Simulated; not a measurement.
# MgZr2N: what a guessed cell relaxes into, part 2 of 4

Aim: relax a trial structure of MgZr2N and see where it ends.

DFT PBE, scalar-relativistic, plane waves, PAW. Earlier steps stand in the parts before.

### Step 3. A loose first relaxation

Contents of input.yaml:

```yaml
crystal:
  lattice:
    - [3.48204755, 0.0, 0.0]
    - [-1.74102378, 3.01554164, 0.0]
    - [0.0, 0.0, 4.79254508]
  atoms:
    - { symbol: Mg, position: [0.33333333, 0.66666667, 0.0] }
    - { symbol: Zr, position: [0.66666667, 0.33333333, 0.23633599] }
    - { symbol: Zr, position: [0.66666667, 0.33333333, 0.76366401] }
    - { symbol: "N", position: [0.0, 0.0, 0.5] }
basis:
  ecutwfc: 420
kpoints:
  mp_grid: { grid: [6, 6, 4] }
hamiltonian:
  xc: pbe
scf:
  occupations: { method: gaussian, width: 0.1 }
  lower_state_search: "off"
output:
  forces: true
  stress: true
  eigenvalues: true
relax:
  adjacent_minimum: "off"
  f_tol: 0.04
  max_steps: 70
  cell: { stress_tol: 0.4 }
```

Command:

```sh
dft run input.yaml --threads 1 --pin off --max-ram 2560MiB --backend cpu --events-out ev --progress --plain --runs-dir out
```

Standard output:

```text
Warning: RAYON_NUM_THREADS=1 ignored (pool sized by the plan → 1); use --threads N
Engine: dft, aarch64-unknown-linux-gnu
Pseudopotentials: kind: paw
Pseudopotential: Mg, paw, valence charge 10, recommended cutoff 420 eV (normal), Mg.paw
Pseudopotential: Zr, paw, valence charge 12, recommended cutoff 420 eV (normal), Zr.paw
Pseudopotential: N, paw, valence charge 5, recommended cutoff 420 eV (normal), N.paw
Functional definition: PBE
  parameter kappa = 0.804
  parameter beta = 0.06672455060314922
  exchange = pbe_x(kappa = kappa, mu = beta*pi^2/3)
  correlation = pbe_c(beta = beta)
Crystal: 4 atoms, lattice volume = 50.323 Å³
Basis set: ecut = 420 eV, 971 PW (Γ), exchange–correlation on 48×48×72 points (8 copies of the dense FFT grid, shifted against one another)
Bands: 24, of which v1, the nominal top of the filled ones, is band 20 counted from 1 (19 counted from 0)
Symmetry: 12 space group operations
Space group: P-6m2 (ITA 187), of the structure as read, at distance tolerance 3.7e-5 Å
k-points: 21 of 144 (time reversal used)
Non-local potential: Mg, projectors of the file, l = 0: 3, l = 1: 2, l = 2: 1
Non-local potential: Zr, projectors of the file, l = 0: 3, l = 1: 2, l = 2: 2, l = 3: 2
Non-local potential: N, projectors of the file, l = 0: 2, l = 1: 2, l = 2: 1
PAW form: soft (Blöchl's): semilocal exchange-correlation on the pseudo side does not see the compensation charge
PAW one-centre angular grid: Mg, 110 points (default); XC on 64 Gauss nodes
PAW one-centre angular grid: Zr, 590 points (default); XC on 64 Gauss nodes
PAW one-centre angular grid: N, 110 points (default); XC on 64 Gauss nodes
Initial density: superposition of atomic densities (neutral atoms: chi_scale 0, normalization atom), corrected by the library's trained network
Initial wavefunctions: pseudopotential atomic-orbital guess
Functional: x = pbe(κ = 0.804, μ = 0.2195149727645171), c = pbe(β = 0.06672455060314922)
SCF iter   1: F=—  HF=-10666.144613 eV  |F-HF|=—  |Δ(HF+E_count)|=         —  Δρ=1.18e-2  dr2=4.71e-2  ethr=1.77e-3  ⟨swp⟩=5.6  Hψ=2313  notcnv=0
preconditioner: auto → Kerker (q_TF=auto, 2.615 Å⁻¹)  [metal: Δε(μ)=0.038 eV  Ē_g=6.510 eV  σ=0.100 eV  W_gap=0.21  n_scr=20 (ndim 8)  ℏωp=20.3 eV  f_vac=0.000  D(μ)=3.58/eV (n_scr^D=34)]
SCF iter   2: F=—  HF=-10666.138917 eV  |F-HF|=—  |Δ(HF+E_count)|=   5.70e-3  Δρ=6.47e-3  dr2=1.38e-2  ethr=1.21e-4  ⟨swp⟩=1.1  Hψ=676  notcnv=0
SCF iter   3: F=—  HF=-10666.137509 eV  |F-HF|=—  |Δ(HF+E_count)|=   1.41e-3  Δρ=2.55e-3  dr2=3.63e-3  ethr=3.54e-5  ⟨swp⟩=2.1  Hψ=662  notcnv=0
SCF iter   4: F=—  HF=-10666.136996 eV  |F-HF|=—  |Δ(HF+E_count)|=   5.13e-4  Δρ=6.60e-4  dr2=2.86e-4  ethr=9.30e-6  ⟨swp⟩=2.0  Hψ=650  notcnv=0
SCF iter   5: F=—  HF=-10666.136976 eV  |F-HF|=—  |Δ(HF+E_count)|=   1.90e-5  Δρ=2.12e-4  dr2=2.98e-5  ethr=7.33e-7  ⟨swp⟩=2.0  Hψ=649  notcnv=0
SCF iter   6: F=—  HF=-10666.136961 eV  |F-HF|=—  |Δ(HF+E_count)|=   1.51e-5  Δρ=5.79e-5  dr2=2.57e-6  ethr=7.65e-8  ⟨swp⟩=2.3  Hψ=761  notcnv=0
SCF iter   7: F=—  HF=-10666.136961 eV  |F-HF|=—  |Δ(HF+E_count)|=   7.36e-8  Δρ=1.49e-5  dr2=2.12e-7  ethr=6.58e-9  ⟨swp⟩=2.1  Hψ=692  notcnv=0
SCF iter   8: F=-10666.136961 eV  HF=-10666.136961 eV  |F-HF|=7.71e-9  |Δ(HF+E_count)|=   3.69e-8  Δρ=3.35e-6  dr2=1.09e-8  ethr=2.56e-10  ⟨swp⟩=4.4  Hψ=1752  notcnv=0
SCF 1 converged in 8 iterations: F = -10666.136961 eV  dr2 = 1.09e-8
relax step   1: F+E_penalty+E_count = -10666.13696128 eV  Δ(F+E_penalty+E_count) = +0.000e0 eV  max|allowed force component| = 9.667e0 eV/Å  Δτ_max = 0.0000 Å  P = +77.398 GPa  Ω = 50.323 Å³  (8 SCF iters, dr2 threshold 1.00e-7 eV, accepted)
Crystal: 4 atoms, lattice volume = 55.990 Å³
Basis set: ecut = 420 eV, 1079 PW (Γ), exchange–correlation on 48×48×72 points (8 copies of the dense FFT grid, shifted against one another)
Initial density: handed on by an earlier stage of this run
Initial wavefunctions: those handed on with the density
SCF iter   1: F=—  HF=-10670.332371 eV  |F-HF|=—  |Δ(HF+E_count)|=         —  Δρ=3.82e-2  dr2=2.20e0  ethr=3.10e-3  ⟨swp⟩=7.2  Hψ=2214  notcnv=0
preconditioner: auto → Resta (q_TF=auto, 2.569 Å⁻¹)  ε∞=9.7  [insulator: Δε(μ)=0.097 eV  Ē_g=6.508 eV  σ=0.100 eV  W_gap=0.51  n_scr=22 (ndim 8)  ℏωp=19.2 eV  f_vac=0.000  D(μ)=2.24/eV (n_scr^D=22)  ε∞_Penn≈9.7]
SCF iter   2: F=—  HF=-10669.960379 eV  |F-HF|=—  |Δ(HF+E_count)|=   3.72e-1  Δρ=1.88e-2  dr2=2.95e-1  ethr=3.10e-3  ⟨swp⟩=2.0  Hψ=837  notcnv=0  defer=5
preconditioner: auto → Kerker (q_TF=auto, 2.569 Å⁻¹)  [metal: Δε(μ)=0.045 eV  Ē_g=6.197 eV  σ=0.100 eV  W_gap=0.24  n_scr=22 (ndim 8)  ℏωp=19.2 eV  f_vac=0.000  D(μ)=3.27/eV (n_scr^D=34)]
SCF iter   3: F=—  HF=-10669.897431 eV  |F-HF|=—  |Δ(HF+E_count)|=   6.29e-2  Δρ=7.71e-3  dr2=1.10e-1  ethr=7.56e-4  ⟨swp⟩=2.0  Hψ=736  notcnv=0  defer=5
SCF iter   4: F=—  HF=-10669.871694 eV  |F-HF|=—  |Δ(HF+E_count)|=   2.57e-2  Δρ=1.61e-3  dr2=1.51e-3  ethr=2.83e-4  ⟨swp⟩=2.0  Hψ=755  notcnv=0  defer=5
SCF iter   5: F=—  HF=-10669.871615 eV  |F-HF|=—  |Δ(HF+E_count)|=   7.90e-5  Δρ=5.84e-4  dr2=3.63e-4  ethr=3.87e-6  ⟨swp⟩=2.1  Hψ=825  notcnv=0  defer=3
SCF iter   6: F=—  HF=-10669.871585 eV  |F-HF|=—  |Δ(HF+E_count)|=   2.97e-5  Δρ=1.71e-4  dr2=2.49e-5  ethr=9.31e-7  ⟨swp⟩=2.0  Hψ=620  notcnv=0  defer=3
SCF iter   7: F=—  HF=-10669.871583 eV  |F-HF|=—  |Δ(HF+E_count)|=   1.72e-6  Δρ=4.12e-5  dr2=1.46e-6  ethr=6.38e-8  ⟨swp⟩=2.0  Hψ=700  notcnv=0  defer=3
SCF iter   8: F=-10669.871583 eV  HF=-10669.871583 eV  |F-HF|=3.36e-8  |Δ(HF+E_count)|=   1.82e-7  Δρ=1.17e-5  dr2=6.76e-8  ethr=1.03e-9  ⟨swp⟩=5.8  Hψ=2101  notcnv=0
SCF 2 converged in 8 iterations: F = -10669.871583 eV  dr2 = 6.76e-8
relax step   2: F+E_penalty+E_count = -10669.87158300 eV  Δ(F+E_penalty+E_count) = -3.735e0 eV  max|allowed force component| = 5.275e0 eV/Å  Δτ_max = 0.0934 Å  P = +44.467 GPa  Ω = 55.990 Å³  energy of the carried Pulay correction = -7.903e-3 eV  (8 SCF iters, dr2 threshold 4.00e-7 eV, accepted)
Crystal: 4 atoms, lattice volume = 59.705 Å³
Basis set: ecut = 420 eV, 1157 PW (Γ), exchange–correlation on 48×48×72 points (8 copies of the dense FFT grid, shifted against one another)
iter 1 solved again at ethr=1.75e-3 eV; its pass at ethr=3.10e-3 eV (dr2=6.81e-1 eV) is discarded
SCF iter   1: F=—  HF=-10671.877636 eV  |F-HF|=—  |Δ(HF+E_count)|=         —  Δρ=2.05e-2  dr2=6.86e-1  ethr=1.75e-3  ⟨swp⟩=1.0  Hψ=2737  notcnv=0
preconditioner: auto → Kerker (q_TF=auto, 2.541 Å⁻¹)  [metal: Δε(μ)=0.092 eV  Ē_g=6.239 eV  σ=0.100 eV  W_gap=0.47  n_scr=22 (ndim 8)  ℏωp=18.6 eV  f_vac=0.000  D(μ)=3.90/eV (n_scr^D=34)]
SCF iter   2: F=—  HF=-10671.778190 eV  |F-HF|=—  |Δ(HF+E_count)|=   9.94e-2  Δρ=1.04e-2  dr2=1.77e-1  ethr=1.75e-3  ⟨swp⟩=2.0  Hψ=689  notcnv=0
preconditioner: auto → Resta (q_TF=auto, 2.541 Å⁻¹)  ε∞=10.3  [insulator: Δε(μ)=0.118 eV  Ē_g=6.110 eV  σ=0.100 eV  W_gap=0.57  n_scr=22 (ndim 8)  ℏωp=18.6 eV  f_vac=0.000  D(μ)=3.49/eV (n_scr^D=34)  ε∞_Penn≈10.3]
SCF iter   3: F=—  HF=-10671.737230 eV  |F-HF|=—  |Δ(HF+E_count)|=   4.10e-2  Δρ=5.18e-3  dr2=5.25e-2  ethr=4.55e-4  ⟨swp⟩=2.2  Hψ=835  notcnv=0  defer=1
SCF iter   4: F=—  HF=-10671.725514 eV  |F-HF|=—  |Δ(HF+E_count)|=   1.17e-2  Δρ=1.14e-3  dr2=7.95e-4  ethr=1.35e-4  ⟨swp⟩=2.0  Hψ=675  notcnv=0  defer=1
SCF iter   5: F=—  HF=-10671.725316 eV  |F-HF|=—  |Δ(HF+E_count)|=   1.98e-4  Δρ=2.56e-4  dr2=5.27e-5  ethr=2.04e-6  ⟨swp⟩=2.0  Hψ=731  notcnv=0  defer=1
SCF iter   6: F=—  HF=-10671.725314 eV  |F-HF|=—  |Δ(HF+E_count)|=   2.15e-6  Δρ=6.06e-5  dr2=2.11e-6  ethr=1.35e-7  ⟨swp⟩=2.0  Hψ=897  notcnv=0  defer=1
SCF iter   7: F=-10671.725314 eV  HF=-10671.725314 eV  |F-HF|=7.87e-8  |Δ(HF+E_count)|=   1.83e-7  Δρ=1.75e-5  dr2=2.22e-7  ethr=1.03e-9  ⟨swp⟩=6.4  Hψ=2230  notcnv=0
SCF 3 converged in 7 iterations: F = -10671.725314 eV  dr2 = 2.22e-7
relax step   3: F+E_penalty+E_count = -10671.72531364 eV  Δ(F+E_penalty+E_count) = -1.854e0 eV  max|allowed force component| = 1.587e0 eV/Å  Δτ_max = 0.0817 Å  P = +29.268 GPa  Ω = 59.705 Å³  energy of the carried Pulay correction = -1.264e-2 eV  (7 SCF iters, dr2 threshold 4.00e-7 eV, accepted)
[... from here on, the SCF cycles and remarks between the steps are left out ...]
relax step   4: F+E_penalty+E_count = -10672.76389899 eV  Δ(F+E_penalty+E_count) = -1.039e0 eV  max|allowed force component| = 7.905e-1 eV/Å  Δτ_max = 0.0293 Å  P = +19.573 GPa  Ω = 62.742 Å³  energy of the carried Pulay correction = -1.629e-2 eV  (8 SCF iters, dr2 threshold 4.00e-7 eV, accepted)
relax step   5: F+E_penalty+E_count = -10673.60050842 eV  Δ(F+E_penalty+E_count) = -8.366e-1 eV  max|allowed force component| = 4.518e-1 eV/Å  Δτ_max = 0.0224 Å  P = +13.094 GPa  Ω = 64.981 Å³  energy of the carried Pulay correction = -1.886e-2 eV  (7 SCF iters, dr2 threshold 4.00e-7 eV, accepted)
relax step   6: F+E_penalty+E_count = -10674.30626299 eV  Δ(F+E_penalty+E_count) = -7.058e-1 eV  max|allowed force component| = 4.167e-1 eV/Å  Δτ_max = 0.0198 Å  P = +8.301 GPa  Ω = 66.511 Å³  energy of the carried Pulay correction = -2.056e-2 eV  (7 SCF iters, dr2 threshold 4.00e-7 eV, accepted)
relax step   7: F+E_penalty+E_count = -10674.92085410 eV  Δ(F+E_penalty+E_count) = -6.146e-1 eV  max|allowed force component| = 2.601e-1 eV/Å  Δτ_max = 0.0245 Å  P = +4.932 GPa  Ω = 67.303 Å³  energy of the carried Pulay correction = -2.142e-2 eV  (6 SCF iters, dr2 threshold 4.00e-7 eV, accepted)
relax step   8: F+E_penalty+E_count = -10675.42904512 eV  Δ(F+E_penalty+E_count) = -5.082e-1 eV  max|allowed force component| = 1.563e-1 eV/Å  Δτ_max = 0.0244 Å  P = +3.100 GPa  Ω = 67.234 Å³  energy of the carried Pulay correction = -2.135e-2 eV  (7 SCF iters, dr2 threshold 4.00e-7 eV, accepted)
relax step   9: F+E_penalty+E_count = -10675.78442939 eV  Δ(F+E_penalty+E_count) = -3.554e-1 eV  max|allowed force component| = 6.539e-2 eV/Å  Δτ_max = 0.0242 Å  P = +1.908 GPa  Ω = 66.764 Å³  energy of the carried Pulay correction = -2.083e-2 eV  (7 SCF iters, dr2 threshold 4.00e-7 eV, accepted)
relax step  10: F+E_penalty+E_count = -10675.93675275 eV  Δ(F+E_penalty+E_count) = -1.523e-1 eV  max|allowed force component| = 2.943e-2 eV/Å  Δτ_max = 0.0227 Å  P = +1.047 GPa  Ω = 66.091 Å³  energy of the carried Pulay correction = -2.009e-2 eV  (7 SCF iters, dr2 threshold 4.00e-7 eV, accepted)
relax step  11: F+E_penalty+E_count = -10675.93241534 eV  Δ(F+E_penalty+E_count) = +4.337e-3 eV  max|allowed force component| = 3.236e-1 eV/Å  Δτ_max = 0.0023 Å  P = -2.315 GPa  Ω = 67.078 Å³  energy of the carried Pulay correction = -2.118e-2 eV  (6 SCF iters, dr2 threshold 4.00e-7 eV, rejected (line search))
relax step  12: F+E_penalty+E_count = -10675.94161185 eV  Δ(F+E_penalty+E_count) = -4.859e-3 eV  max|allowed force component| = 5.146e-2 eV/Å  Δτ_max = 0.0029 Å  P = +0.364 GPa  Ω = 66.215 Å³  energy of the carried Pulay correction = -2.023e-2 eV  (7 SCF iters, accepted)
relax step  13: F+E_penalty+E_count = -10675.94276346 eV  Δ(F+E_penalty+E_count) = -1.152e-3 eV  max|allowed force component| = 4.303e-3 eV/Å  Δτ_max = 0.0044 Å  P = -0.042 GPa  Ω = 66.307 Å³  energy of the carried Pulay correction = -2.033e-2 eV  (6 SCF iters, dr2 threshold 4.00e-7 eV, accepted)
relax step  14: F+E_penalty+E_count = -10676.85056085 eV  Δ(F+E_penalty+E_count) = -9.078e-1 eV  max|allowed force component| = 2.720e-1 eV/Å  Δτ_max = 0.0000 Å  P = +9.784 GPa  Ω = 66.307 Å³  stress off target by 2.60e1 GPa  SCF on the basis re-selected at this cell (its energy is not comparable with the rows above)  (8 SCF iters)
relax step  15: F+E_penalty+E_count = -10677.11396870 eV  Δ(F+E_penalty+E_count) = -2.634e-1 eV  max|allowed force component| = 4.418e-3 eV/Å  Δτ_max = 0.0215 Å  P = +8.655 GPa  Ω = 67.222 Å³  energy of the carried Pulay correction = -8.765e-4 eV  (6 SCF iters, dr2 threshold 4.00e-7 eV, accepted)
relax step  16: F+E_penalty+E_count = -10677.38081719 eV  Δ(F+E_penalty+E_count) = -2.668e-1 eV  max|allowed force component| = 9.969e-2 eV/Å  Δτ_max = 0.0180 Å  P = +5.203 GPa  Ω = 69.168 Å³  energy of the carried Pulay correction = -3.016e-3 eV  (6 SCF iters, dr2 threshold 4.00e-7 eV, accepted)
relax step  17: F+E_penalty+E_count = -10677.56405807 eV  Δ(F+E_penalty+E_count) = -1.832e-1 eV  max|allowed force component| = 6.567e-2 eV/Å  Δτ_max = 0.0114 Å  P = +3.210 GPa  Ω = 70.201 Å³  energy of the carried Pulay correction = -4.357e-3 eV  (6 SCF iters, dr2 threshold 4.00e-7 eV, accepted)
relax step  18: F+E_penalty+E_count = -10677.66902532 eV  Δ(F+E_penalty+E_count) = -1.050e-1 eV  max|allowed force component| = 6.983e-2 eV/Å  Δτ_max = 0.0118 Å  P = +1.548 GPa  Ω = 71.152 Å³  energy of the carried Pulay correction = -5.722e-3 eV  (7 SCF iters, dr2 threshold 4.00e-7 eV, accepted)
relax step  19: F+E_penalty+E_count = -10677.69600519 eV  Δ(F+E_penalty+E_count) = -2.698e-2 eV  max|allowed force component| = 1.381e-1 eV/Å  Δτ_max = 0.0041 Å  P = -0.317 GPa  Ω = 72.057 Å³  energy of the carried Pulay correction = -7.134e-3 eV  (6 SCF iters, dr2 threshold 4.00e-7 eV, accepted)
relax step  20: F+E_penalty+E_count = -10677.69714054 eV  Δ(F+E_penalty+E_count) = -1.135e-3 eV  max|allowed force component| = 1.669e-2 eV/Å  Δτ_max = 0.0051 Å  P = -0.115 GPa  Ω = 72.127 Å³  energy of the carried Pulay correction = -7.249e-3 eV  (6 SCF iters, dr2 threshold 4.00e-7 eV, accepted)
relax step  21: F+E_penalty+E_count = -10677.72550928 eV  Δ(F+E_penalty+E_count) = -2.837e-2 eV  max|allowed force component| = 1.232e-2 eV/Å  Δτ_max = 0.0000 Å  P = +0.177 GPa  Ω = 72.127 Å³  stress off target by 9.20e-1 GPa  SCF on the basis re-selected at this cell (its energy is not comparable with the rows above)  (6 SCF iters)
relax step  22: F+E_penalty+E_count = -10677.72693498 eV  Δ(F+E_penalty+E_count) = -1.426e-3 eV  max|allowed force component| = 1.779e-3 eV/Å  Δτ_max = 0.0017 Å  P = +0.055 GPa  Ω = 72.209 Å³  energy of the carried Pulay correction = -5.179e-5 eV  (6 SCF iters, dr2 threshold 4.00e-7 eV, accepted)
iter 1 solved again at ethr=2.81e-8 eV; its pass at ethr=3.10e-3 eV (dr2=1.09e-5 eV) is discarded
SCF iter   1: F=—  HF=-10677.727022 eV  |F-HF|=—  |Δ(HF+E_count)|=         —  Δρ=2.63e-5  dr2=9.74e-8  ethr=2.81e-8  ⟨swp⟩=3.9  Hψ=3549  notcnv=0
preconditioner: auto → Kerker (q_TF=auto, 2.462 Å⁻¹)  [metal: Δε(μ)=0.093 eV  Ē_g=6.049 eV  σ=0.100 eV  W_gap=0.48  n_scr=24 (ndim 8)  ℏωp=16.9 eV  f_vac=0.000  D(μ)=3.33/eV (n_scr^D=36)]
SCF iter   2: F=—  HF=-10677.727019 eV  |F-HF|=—  |Δ(HF+E_count)|=   2.31e-6  Δρ=1.34e-5  dr2=1.99e-8  ethr=2.50e-10  ⟨swp⟩=2.0  Hψ=859  notcnv=0
SCF iter   3: F=—  HF=-10677.727019 eV  |F-HF|=—  |Δ(HF+E_count)|=   2.23e-7  Δρ=4.64e-6  dr2=6.35e-9  ethr=5.11e-11  ⟨swp⟩=2.1  Hψ=623  notcnv=0
SCF iter   4: F=-10677.727019 eV  HF=-10677.727019 eV  |F-HF|=3.71e-10  |Δ(HF+E_count)|=   2.24e-8  Δρ=9.57e-7  dr2=8.10e-10  ethr=6.56e-12  ⟨swp⟩=4.7  Hψ=1903  notcnv=0
SCF 23 converged in 4 iterations: F = -10677.727019 eV  dr2 = 8.10e-10
relax step  23: F+E_penalty+E_count = -10677.72701947 eV  Δ(F+E_penalty+E_count) = -8.449e-5 eV  max|allowed force component| = 1.891e-3 eV/Å  Δτ_max = 0.0000 Å  P = +0.056 GPa  Ω = 72.209 Å³  stress off target by 1.29e-1 GPa  SCF on the basis re-selected at this cell (its energy is not comparable with the rows above)  (4 SCF iters)
basis re-selected at this cell: Δ(F+E_penalty+E_count) = -8.449e-5 eV, ΔP = +0.001 GPa vs the last step (what re-selecting the basis moved, of the pressure what is left beyond the Pulay correction that the steps carried, after the strain that the cell walked since its last selection, with what the two solves' SCF thresholds leave and, on support functions, any second-order correction that the steps lacked; it is no measure of the basis error at this ecutwfc). This SCF's stress stands 1.29e-1 GPa from its target on what of the cell is left free (relax.cell.stress_tol is 4.00e-1 GPa) and its largest allowed force component is 1.89e-3 eV/Å (relax.f_tol is 4.00e-2 eV/Å): within both
SCF converged after 4 iterations
Free energy (F): -10677.727019 eV
Harris-Foulkes:  -10677.727019 eV  (|F-HF|=3.71e-10)
Internal energy: -10677.710365 eV  (E = F + TS)
E sigma→0 (E₀):  -10677.718692 eV
Entropy (-TS):   -0.016654 eV (-4.164 meV/atom)
Fermi energy:    11.648717 eV
--- Per-component energies (eV) ---
  E_band       = -527.728015
  E_kinetic    = 872.292574
  E_local      = -3180.526120  (includes V_loc(G=0)·N_el)
  E_nonlocal   = 299.560167
  E_hartree    = 1091.845189
  E_xc         = -412.929869
  E_vxc        = -496.398199  (∫ρ·V_xc dr)
  E_paw        = -6326.665298  (= ΣΔE_a)
  E_vpaw       = -206.347129  (= ΣTr[D̂ρ^β])
  E_aug_tail   = 0.000133  (compensation charges beyond the density's cutoff)
  E_ewald      = -3021.287141
  E_smearing   = -0.016654  (= −TS)
  E_closure    = 0.000000  (closes the sum)
  Σ components = -10677.727019   (vs F -10677.727019, Δ=0.00e0)
--- Forces (eV/Å), atoms counted from 1 ---
  atom   1  Mg     0.00000000     0.00000000    -0.00000000
  atom   2  Zr     0.00000000     0.00000000    -0.00189105
  atom   3  Zr     0.00000000     0.00000000     0.00189105
  atom   4  N     -0.00000000     0.00000000    -0.00000000
  max |Σ_I F_I| component: 2.27e-16 eV/Å
--- Stress (GPa, compression-positive) ---
        0.019463      -0.000000       0.000000
        0.000000       0.019463       0.000000
        0.000000       0.000000       0.128792
  P = ⅓ Tr σ = 0.0559 GPa (0.559 kbar)
--- Band table (eV; the first three rows and the last of 21) ---
  k-point 0: bands = ["-63.4443", "-37.2068", "-37.1122", "-30.2082", "-30.2082", "-30.1551", "-15.7093", "-14.8807", "-14.8807", "-14.8787", "-14.7966", "-14.7966", "-2.7723", "6.0569", "6.4012", "8.3613", "8.3613", "9.7810", "10.5434", "12.8870", "12.8870", "13.3669", "13.3669", "13.8143"]
  k-point 1: bands = ["-63.4443", "-37.2069", "-37.1121", "-30.2082", "-30.2082", "-30.1551", "-15.7083", "-14.8807", "-14.8807", "-14.8799", "-14.7966", "-14.7966", "-2.7707", "5.7706", "6.8679", "8.3615", "8.3615", "9.4424", "10.5388", "12.8852", "12.8852", "13.3748", "13.3748", "13.4476"]
  k-point 2: bands = ["-63.4443", "-37.2069", "-37.1121", "-30.2082", "-30.2082", "-30.1551", "-15.7074", "-14.8811", "-14.8807", "-14.8807", "-14.7966", "-14.7966", "-2.7691", "5.6279", "7.2569", "8.3615", "8.3615", "9.0488", "10.5400", "12.8834", "12.8834", "13.3050", "13.3827", "13.3827"]
  k-point 20: bands = ["-63.4423", "-37.0934", "-37.0045", "-30.2250", "-30.2248", "-30.1517", "-15.5137", "-15.4625", "-15.4266", "-15.3406", "-15.3037", "-14.7512", "-2.3396", "6.3270", "7.5347", "7.8479", "10.8988", "11.0416", "11.1960", "11.4359", "11.9699", "13.3242", "13.3291", "15.0044"]
--- Relaxed structure (20 steps of the walk, 19 accepted, 3 SCFs on fresh bases) ---
  F+E_penalty+E_count = -10677.72701947 eV   max|allowed force component| = 1.891e-3 eV/Å   (the final SCF, on the basis selected at the relaxed cell)
  cell:  # Å, volume = 72.2086 Å³
    - [3.2030849300242816, 2.655480593889594e-9, -3.632869254960457e-33]
    - [-1.6015424673118546, 2.7739529185523883, -1.2248505287832841e-33]
    - [-5.000129779146193e-33, -4.833458786507986e-33, 8.12683777268194]
  atoms:
    - { symbol: Mg, position: [0.3333333333333333, 0.6666666666666665, 1.5835876513859581e-19] }
    - { symbol: Zr, position: [0.6666666666666666, 0.3333333333333332, 0.3247001946084621] }
    - { symbol: Zr, position: [0.6666666666666666, 0.3333333333333332, 0.6752998053915378] }
    - { symbol: N, position: [5.319818652769036e-17, -8.326672674348915e-17, 0.4999999999999999] }
```

It took 75 s on 1 thread of Arm Neoverse V1, shared host; peak memory 0.34 GiB.

Step by step:

| step | energy from step 1 (eV/cell) | largest force component (eV/Å) | pressure (GPa) | volume (Å³) |
| --- | --- | --- | --- | --- |
| 1 | 0.0000 | 9.6671 | 77.40 | 50.32 |
| 2 | -3.7346 | 5.2749 | 44.47 | 55.99 |
| 3 | -5.5884 | 1.5872 | 29.27 | 59.70 |
| 4 | -6.6269 | 0.7905 | 19.57 | 62.74 |
| 5 | -7.4635 | 0.4518 | 13.09 | 64.98 |
| 6 | -8.1693 | 0.4167 | 8.30 | 66.51 |
| 7 | -8.7839 | 0.2601 | 4.93 | 67.30 |
| 8 | -9.2921 | 0.1563 | 3.10 | 67.23 |
| 9 | -9.6475 | 0.0654 | 1.91 | 66.76 |
| 10 | -9.7998 | 0.0294 | 1.05 | 66.09 |
| 11 | -9.7955 | 0.3236 | -2.31 | 67.08 |
| 12 | -9.8047 | 0.0515 | 0.36 | 66.21 |
| 13 | -9.8058 | 0.0043 | -0.04 | 66.31 |
| 14 | -10.7136 | 0.2720 | 9.78 | 66.31 |
| 15 | -10.9770 | 0.0044 | 8.65 | 67.22 |
| 16 | -11.2439 | 0.0997 | 5.20 | 69.17 |
| 17 | -11.4271 | 0.0657 | 3.21 | 70.20 |
| 18 | -11.5321 | 0.0698 | 1.55 | 71.15 |
| 19 | -11.5590 | 0.1381 | -0.32 | 72.06 |
| 20 | -11.5602 | 0.0167 | -0.12 | 72.13 |
| 21 | -11.5885 | 0.0123 | 0.18 | 72.13 |
| 22 | -11.5900 | 0.0018 | 0.05 | 72.21 |
| 23 | -11.5901 | 0.0019 | 0.06 | 72.21 |

Step 1 is the start. Steps 14, 21, 23 each repeat the geometry before them on a plane-wave basis chosen anew, so the energy can jump there without any move. Step 11 was tried and not accepted.

|  | before | after | change |
| --- | --- | --- | --- |
| a (Å) | 3.482 | 3.203 | -8.0 % |
| b (Å) | 3.482 | 3.203 | -8.0 % |
| c (Å) | 4.793 | 8.127 | +69.6 % |
| volume (Å³/atom) | 12.58 | 18.05 | +43.5 % |
| shortest distance (Å) | 2.265 | 2.334 | +3.1 % |
| space group (0.01 Å) | P-6m2 | P-6m2 | same |

Forces and stress were held to the start's 12 operations: a distortion of lower symmetry was not tested.

(Part 2 of 4 ends here.)
